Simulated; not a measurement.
**Pb: a listed cell, distorted in several ways**

Aim: see how energy, forces, stress and gap of Pb answer to random distortions, further strains and shifts, distortions that keep the symmetry, other functionals. Nothing is relaxed unless a step says so.

Program: an electronic-structure code. Level of theory: DFT PBE, scalar-relativistic, plane waves, PAW. These are calculated values, not measurements.

### Step 1. Starting point

The structure is cubic, space group Im-3m (No. 229). The conventional cell has a = 3.959 Å, b = 3.959 Å, c = 3.959 Å, α = 90.00°, β = 90.00°, γ = 90.00°. Pb (site symmetry m-3m) is surrounded by 8 Pb at 3.43 Å.

Structure file:

```
CELL_PARAMETERS angstrom
-1.97966 1.97966 1.97966
1.97966 -1.97966 1.97966
1.97966 1.97966 -1.97966
ATOMIC_POSITIONS crystal
Pb 0.00000 0.00000 0.00000
```

The structure comes from the Materials Project (structure only).

### Step 2. A random distortion, cell strained

What differs from the listed cell: strain xx, yy, zz, yz, xz, xy = -0.7, -0.6, -1.3, -2.0, +0.8, -1.4 %.

input.yaml reads:

```yaml
crystal:
  lattice:
    - [-1.9776007208, 1.9552305676, 1.8985727108]
    - [2.0107402219, -2.0344169503, 2.0108985947]
    - [1.9225265916, 1.9793428212, -1.9777590935]
  atoms:
    - { symbol: Pb, position: [0.0, 0.0, 0.0] }
basis:
  ecutwfc: 420
kpoints:
  mp_grid: { grid: [14, 14, 14] }
hamiltonian:
  xc: pbe
scf:
  occupations: { method: gaussian, width: 0.1 }
output:
  forces: true
  stress: true
  eigenvalues: true
```

Started as:

```bash
dft run input.yaml --threads 1 --pin off --max-ram 1331MiB --backend cpu --events-out ev --progress --plain --runs-dir out
```

The program printed, cut to the lines that bear on the results:

```text
Warning: RAYON_NUM_THREADS=1 ignored (pool sized by the plan → 1); use --threads N
[...]
Pseudopotentials: kind: paw
Pseudopotential: Pb, paw, valence charge 14, recommended cutoff 420 eV (normal), Pb.paw
Functional definition: PBE
[...]
Crystal: 1 atoms, lattice volume = 30.231 Å³
Basis set: ecut = 420 eV, 597 PW (Γ), exchange–correlation on 48×48×48 points (8 copies of the dense FFT grid, shifted against one another)
Bands: 11, of which v1, the nominal top of the filled ones, is band 7 counted from 1 (6 counted from 0)
Symmetry: 2 space group operations
Space group: P-1 (ITA 2), of the structure as read, at distance tolerance 3.1e-5 Å
k-points: 1376 of 2744
[...]
SCF iter   1: F=—  HF=-11906.356457 eV  |F-HF|=—  |Δ(HF+E_count)|=         —  Δρ=3.82e-4  dr2=2.00e-5  ethr=1.77e-3  ⟨swp⟩=5.6  Hψ=100272  notcnv=0
[...]
SCF iter   6: F=-11906.356048 eV  HF=-11906.356048 eV  |F-HF|=8.41e-9  |Δ(HF+E_count)|=   9.81e-9  Δρ=4.05e-6  dr2=7.35e-9  ethr=2.14e-10  ⟨swp⟩=3.4  Hψ=67214  notcnv=0
[...]
SCF converged after 6 iterations
Free energy (F): -11906.356048 eV
[...]
E sigma→0 (E₀):  -11906.354721 eV
Entropy (-TS):   -0.002655 eV (-2.655 meV/atom)
Fermi energy:    10.981411 eV
[...]
--- Forces (eV/Å), atoms counted from 1 ---
  atom   1  Pb     0.00000000     0.00000000     0.00000000
[...]
--- Stress (GPa, compression-positive) ---
        2.512473       0.438443      -0.228260
        0.438443       2.462351       0.624347
       -0.228260       0.624347       2.449596
  P = ⅓ Tr σ = 2.4748 GPa (24.748 kbar)
--- Band table (eV; the first three rows and the last of 1376) ---
  k-point 0: bands = ["-6.1734", "-6.1476", "-6.0857", "-5.8903", "-5.8855", "-0.7661", "18.1838", "18.7298", "18.9782", "21.9834", "22.1280"]
[...]
```

Wall time 56 s (1 thread of an x86-64 CPU, shared host); peak memory 0.72 GiB.

### Step 3. Functional and cell changed: r2SCAN

The change: strain xx, yy, zz, yz, xz, xy = -2.3, -2.3, -2.3, +0.0, +0.0, +0.0 %.

input.yaml reads:

```yaml
crystal:
  lattice:
    - [-1.9341273967, 1.9341273967, 1.9341273967]
    - [1.9341273967, -1.9341273967, 1.9341273967]
    - [1.9341273967, 1.9341273967, -1.9341273967]
  atoms:
    - { symbol: Pb, position: [0.0, 0.0, 0.0] }
basis:
  ecutwfc: 500
kpoints:
  mp_grid: { grid: [16, 16, 16] }
hamiltonian:
  xc: r2scan
scf:
  occupations: { method: gaussian, width: 0.1 }
output:
  forces: true
  stress: true
  eigenvalues: true
```

Started as:

```bash
dft run input.yaml --threads 1 --pin off --max-ram 1331MiB --backend cpu --events-out ev --progress --plain --runs-dir out
```

The program printed, cut to the lines that bear on the results:

```text
Warning: RAYON_NUM_THREADS=1 ignored (pool sized by the plan → 1); use --threads N
[...]
[... 1 set-up line as earlier in the session ...]
Pseudopotential: Pb, paw, valence charge 14, recommended cutoff 500 eV (meta_gga), Pb.paw
Functional definition: r2SCAN
[...]
Crystal: 1 atoms, lattice volume = 28.941 Å³
Basis set: ecut = 500 eV, 683 PW (Γ), exchange–correlation on 100×100×100 points (64 copies of the dense FFT grid, shifted against one another)
Bands: 11, of which v1, the nominal top of the filled ones, is band 7 counted from 1 (6 counted from 0)
Symmetry: 48 space group operations
Space group: Im-3m (ITA 229), of the structure as read, at distance tolerance 3.1e-5 Å
k-points: 145 of 4096
[...]
SCF iter   1: F=—  HF=-11920.793089 eV  |F-HF|=—  |Δ(HF+E_count)|=         —  Δρ=6.93e-3  dr2=9.16e-3  dr2_τ=9.87e-4  ethr=1.77e-3  ⟨swp⟩=5.8  Hψ=10923  notcnv=0
[...]
SCF iter   6: F=-11920.797154 eV  HF=-11920.797154 eV  |F-HF|=3.43e-8  |Δ(HF+E_count)|=   2.66e-6  Δρ=7.70e-6  dr2=1.22e-8  dr2_τ=3.04e-10  ethr=7.14e-10  ⟨swp⟩=5.9  Hψ=9287  notcnv=0
[...]
SCF converged after 6 iterations
Free energy (F): -11920.797154 eV
[...]
E sigma→0 (E₀):  -11920.795761 eV
Entropy (-TS):   -0.002786 eV (-2.786 meV/atom)
Fermi energy:    11.663807 eV
[...]
--- Forces (eV/Å), atoms counted from 1 ---
  atom   1  Pb    -0.00000000     0.00000000    -0.00000000
[...]
--- Stress (GPa, compression-positive) ---
        3.512907      -0.000000      -0.000000
        0.000000       3.512907      -0.000000
       -0.000000      -0.000000       3.512907
  P = ⅓ Tr σ = 3.5129 GPa (35.129 kbar)
--- Band table (eV; the first three rows and the last of 145) ---
  k-point 0: bands = ["-6.2728", "-6.2728", "-6.2728", "-5.9811", "-5.9811", "-1.0171", "20.0043", "20.0043", "20.0043", "23.4753", "23.4753"]
[...]
```

It took 12 s on 1 thread of an x86-64 CPU, shared host; peak memory 0.42 GiB.

### Step 4. A change within the space group

The change: strain xx, yy, zz, yz, xz, xy = -1.5, -1.5, -1.5, +0.0, +0.0, +0.0 %.

input.yaml reads:

```yaml
crystal:
  lattice:
    - [-1.9490342332, 1.9490342332, 1.9490342332]
    - [1.9490342332, -1.9490342332, 1.9490342332]
    - [1.9490342332, 1.9490342332, -1.9490342332]
  atoms:
    - { symbol: Pb, position: [0.0, 0.0, 0.0] }
basis:
  ecutwfc: 420
kpoints:
  mp_grid: { grid: [16, 16, 16] }
hamiltonian:
  xc: pbe
scf:
  occupations: { method: gaussian, width: 0.1 }
output:
  forces: true
  stress: true
  eigenvalues: true
```

Started as:

```bash
dft run input.yaml --threads 1 --pin off --max-ram 1331MiB --backend cpu --events-out ev --progress --plain --runs-dir out
```

The program printed, cut to the lines that bear on the results:

```text
Warning: RAYON_NUM_THREADS=1 ignored (pool sized by the plan → 1); use --threads N
[...]
[... 3 set-up lines as earlier in the session ...]
[...]
Crystal: 1 atoms, lattice volume = 29.615 Å³
Basis set: ecut = 420 eV, 603 PW (Γ), exchange–correlation on 48×48×48 points (8 copies of the dense FFT grid, shifted against one another)
Bands: 11, of which v1, the nominal top of the filled ones, is band 7 counted from 1 (6 counted from 0)
[... 2 set-up lines as earlier in the session ...]
k-points: 145 of 4096
[...]
SCF iter   1: F=—  HF=-11906.351519 eV  |F-HF|=—  |Δ(HF+E_count)|=         —  Δρ=3.98e-4  dr2=2.09e-5  ethr=1.77e-3  ⟨swp⟩=5.7  Hψ=10553  notcnv=0
[...]
SCF iter   6: F=-11906.351116 eV  HF=-11906.351116 eV  |F-HF|=2.01e-8  |Δ(HF+E_count)|=   2.09e-8  Δρ=6.19e-6  dr2=1.70e-8  ethr=4.24e-10  ⟨swp⟩=3.9  Hψ=7907  notcnv=0
[...]
SCF converged after 6 iterations
Free energy (F): -11906.351116 eV
[...]
E sigma→0 (E₀):  -11906.349756 eV
Entropy (-TS):   -0.002720 eV (-2.720 meV/atom)
Fermi energy:    11.370690 eV
[...]
--- Forces (eV/Å), atoms counted from 1 ---
  atom   1  Pb     0.00000000     0.00000000     0.00000000
[...]
--- Stress (GPa, compression-positive) ---
        3.451536      -0.000000       0.000000
        0.000000       3.451536       0.000000
        0.000000      -0.000000       3.451536
  P = ⅓ Tr σ = 3.4515 GPa (34.515 kbar)
--- Band table (eV; the first three rows and the last of 145) ---
  k-point 0: bands = ["-5.8399", "-5.8399", "-5.8399", "-5.5836", "-5.5836", "-0.5931", "19.1829", "19.1829", "19.1829", "22.4522", "22.4522"]
[...]
```

Wall time 5.8 s (1 thread of an x86-64 CPU, shared host); peak memory 0.35 GiB.

### Step 5. A random distortion, cell strained

Against the listed cell: strain xx, yy, zz, yz, xz, xy = -3.0, -5.7, -2.8, -1.0, -3.0, +2.2 %.

input.yaml reads:

```yaml
crystal:
  lattice:
    - [-1.9351172264, 1.8022028831, 1.963782697]
    - [1.8163376524, -1.8411229902, 1.8839232301]
    - [2.0236080091, 1.9296137729, -2.0027028041]
  atoms:
    - { symbol: Pb, position: [0.0, 0.0, 0.0] }
basis:
  ecutwfc: 420
kpoints:
  mp_grid: { grid: [14, 14, 14] }
hamiltonian:
  xc: pbe
scf:
  occupations: { method: gaussian, width: 0.1 }
output:
  forces: true
  stress: true
  eigenvalues: true
```

Started as:

```bash
dft run input.yaml --threads 1 --pin off --max-ram 1331MiB --backend cpu --events-out ev --progress --plain --runs-dir out
```

The program printed, cut to the lines that bear on the results:

```text
Warning: RAYON_NUM_THREADS=1 ignored (pool sized by the plan → 1); use --threads N
[...]
[... 3 set-up lines as earlier in the session ...]
[...]
Crystal: 1 atoms, lattice volume = 27.525 Å³
Basis set: ecut = 420 eV, 553 PW (Γ), exchange–correlation on 48×48×48 points (8 copies of the dense FFT grid, shifted against one another)
Bands: 11, of which v1, the nominal top of the filled ones, is band 7 counted from 1 (6 counted from 0)
[... 1 set-up line as earlier in the session ...]
Space group: P-1 (ITA 2), of the structure as read, at distance tolerance 3.0e-5 Å
k-points: 1376 of 2744
[...]
SCF iter   1: F=—  HF=-11906.259199 eV  |F-HF|=—  |Δ(HF+E_count)|=         —  Δρ=5.05e-4  dr2=4.48e-5  ethr=1.77e-3  ⟨swp⟩=5.8  Hψ=103151  notcnv=0
[...]
SCF iter   6: F=-11906.258839 eV  HF=-11906.258839 eV  |F-HF|=1.77e-8  |Δ(HF+E_count)|=   3.97e-8  Δρ=7.07e-6  dr2=1.51e-8  ethr=6.37e-10  ⟨swp⟩=4.0  Hψ=77718  notcnv=0
[...]
SCF converged after 6 iterations
Free energy (F): -11906.258839 eV
[...]
E sigma→0 (E₀):  -11906.257313 eV
Entropy (-TS):   -0.003052 eV (-3.052 meV/atom)
Fermi energy:    12.469711 eV
[...]
--- Forces (eV/Å), atoms counted from 1 ---
  atom   1  Pb     0.00000000     0.00000000     0.00000000
[...]
--- Stress (GPa, compression-positive) ---
        8.701475      -1.345474       2.057165
       -1.345474       8.253780       0.308705
        2.057165       0.308705       8.847455
  P = ⅓ Tr σ = 8.6009 GPa (86.009 kbar)
--- Band table (eV; the first three rows and the last of 1376) ---
  k-point 0: bands = ["-4.8565", "-4.8034", "-4.6779", "-4.4650", "-4.4375", "0.0136", "20.0239", "20.9889", "21.5015", "23.6807", "23.9318"]
[...]
```

Run time: 52 s. Hardware: 1 thread of an x86-64 CPU, shared host; peak memory 0.69 GiB.

### Step 6. A distortion of lower symmetry

What differs from the listed cell: strain xx, yy, zz, yz, xz, xy = +3.7, +2.2, +2.2, +0.0, +0.0, +0.0 %.

input.yaml reads:

```yaml
crystal:
  lattice:
    - [-2.0528673775, 2.023172484, 2.023172484]
    - [2.0528673775, -2.023172484, 2.023172484]
    - [2.0528673775, 2.023172484, -2.023172484]
  atoms:
    - { symbol: Pb, position: [0.0, 0.0, 0.0] }
basis:
  ecutwfc: 420
kpoints:
  mp_grid: { grid: [12, 12, 12] }
hamiltonian:
  xc: pbe
scf:
  occupations: { method: gaussian, width: 0.1 }
output:
  forces: true
  stress: true
  eigenvalues: true
  populations: true
```

Started as:

```bash
dft run input.yaml --threads 1 --pin off --max-ram 1331MiB --backend cpu --events-out ev --progress --plain --runs-dir out
```

The program printed, cut to the lines that bear on the results:

```text
Warning: RAYON_NUM_THREADS=1 ignored (pool sized by the plan → 1); use --threads N
[...]
[... 3 set-up lines as earlier in the session ...]
[...]
Crystal: 1 atoms, lattice volume = 33.611 Å³
Basis set: ecut = 420 eV, 643 PW (Γ), exchange–correlation on 48×48×48 points (8 copies of the dense FFT grid, shifted against one another)
Bands: 11, of which v1, the nominal top of the filled ones, is band 7 counted from 1 (6 counted from 0)
Symmetry: 16 space group operations
Space group: I4/mmm (ITA 139), of the structure as read, at distance tolerance 3.2e-5 Å
k-points: 163 of 1728
[...]
SCF iter   1: F=—  HF=-11906.363025 eV  |F-HF|=—  |Δ(HF+E_count)|=         —  Δρ=5.39e-4  dr2=7.59e-5  ethr=1.77e-3  ⟨swp⟩=5.5  Hψ=11460  notcnv=0
[...]
SCF iter   6: F=-11906.362603 eV  HF=-11906.362603 eV  |F-HF|=1.09e-9  |Δ(HF+E_count)|=   1.14e-8  Δρ=2.06e-6  dr2=2.12e-9  ethr=3.50e-10  ⟨swp⟩=3.9  Hψ=8687  notcnv=0
[...]
SCF converged after 6 iterations
Free energy (F): -11906.362603 eV
[...]
E sigma→0 (E₀):  -11906.360410 eV
Entropy (-TS):   -0.004387 eV (-4.387 meV/atom)
Fermi energy:    9.455524 eV
[...]
--- Forces (eV/Å), atoms counted from 1 ---
  atom   1  Pb     0.00000000    -0.00000000    -0.00000000
[...]
--- Stress (GPa, compression-positive) ---
       -0.953665      -0.000000      -0.000000
       -0.000000      -1.882717      -0.000000
        0.000000       0.000000      -1.882717
  P = ⅓ Tr σ = -1.5730 GPa (-15.730 kbar)
--- Band table (eV; the first three rows and the last of 163) ---
  k-point 0: bands = ["-7.5546", "-7.5546", "-7.5495", "-7.3787", "-7.3699", "-1.5851", "16.2374", "16.3031", "16.3031", "19.8799", "20.3302"]
[...]
--- Löwdin populations: 1 site ---
  site symbol       q [e]
     0     Pb     13.9681
  spilling = 0.002279 (of n_electrons = 14.000000)
```

Run time: 9.1 s. Hardware: 1 thread of an x86-64 CPU, shared host; peak memory 0.35 GiB.

By site:

```csv
atom,Löwdin electrons
Pb1,13.97
```

(Part 1 of 2 ends here.)
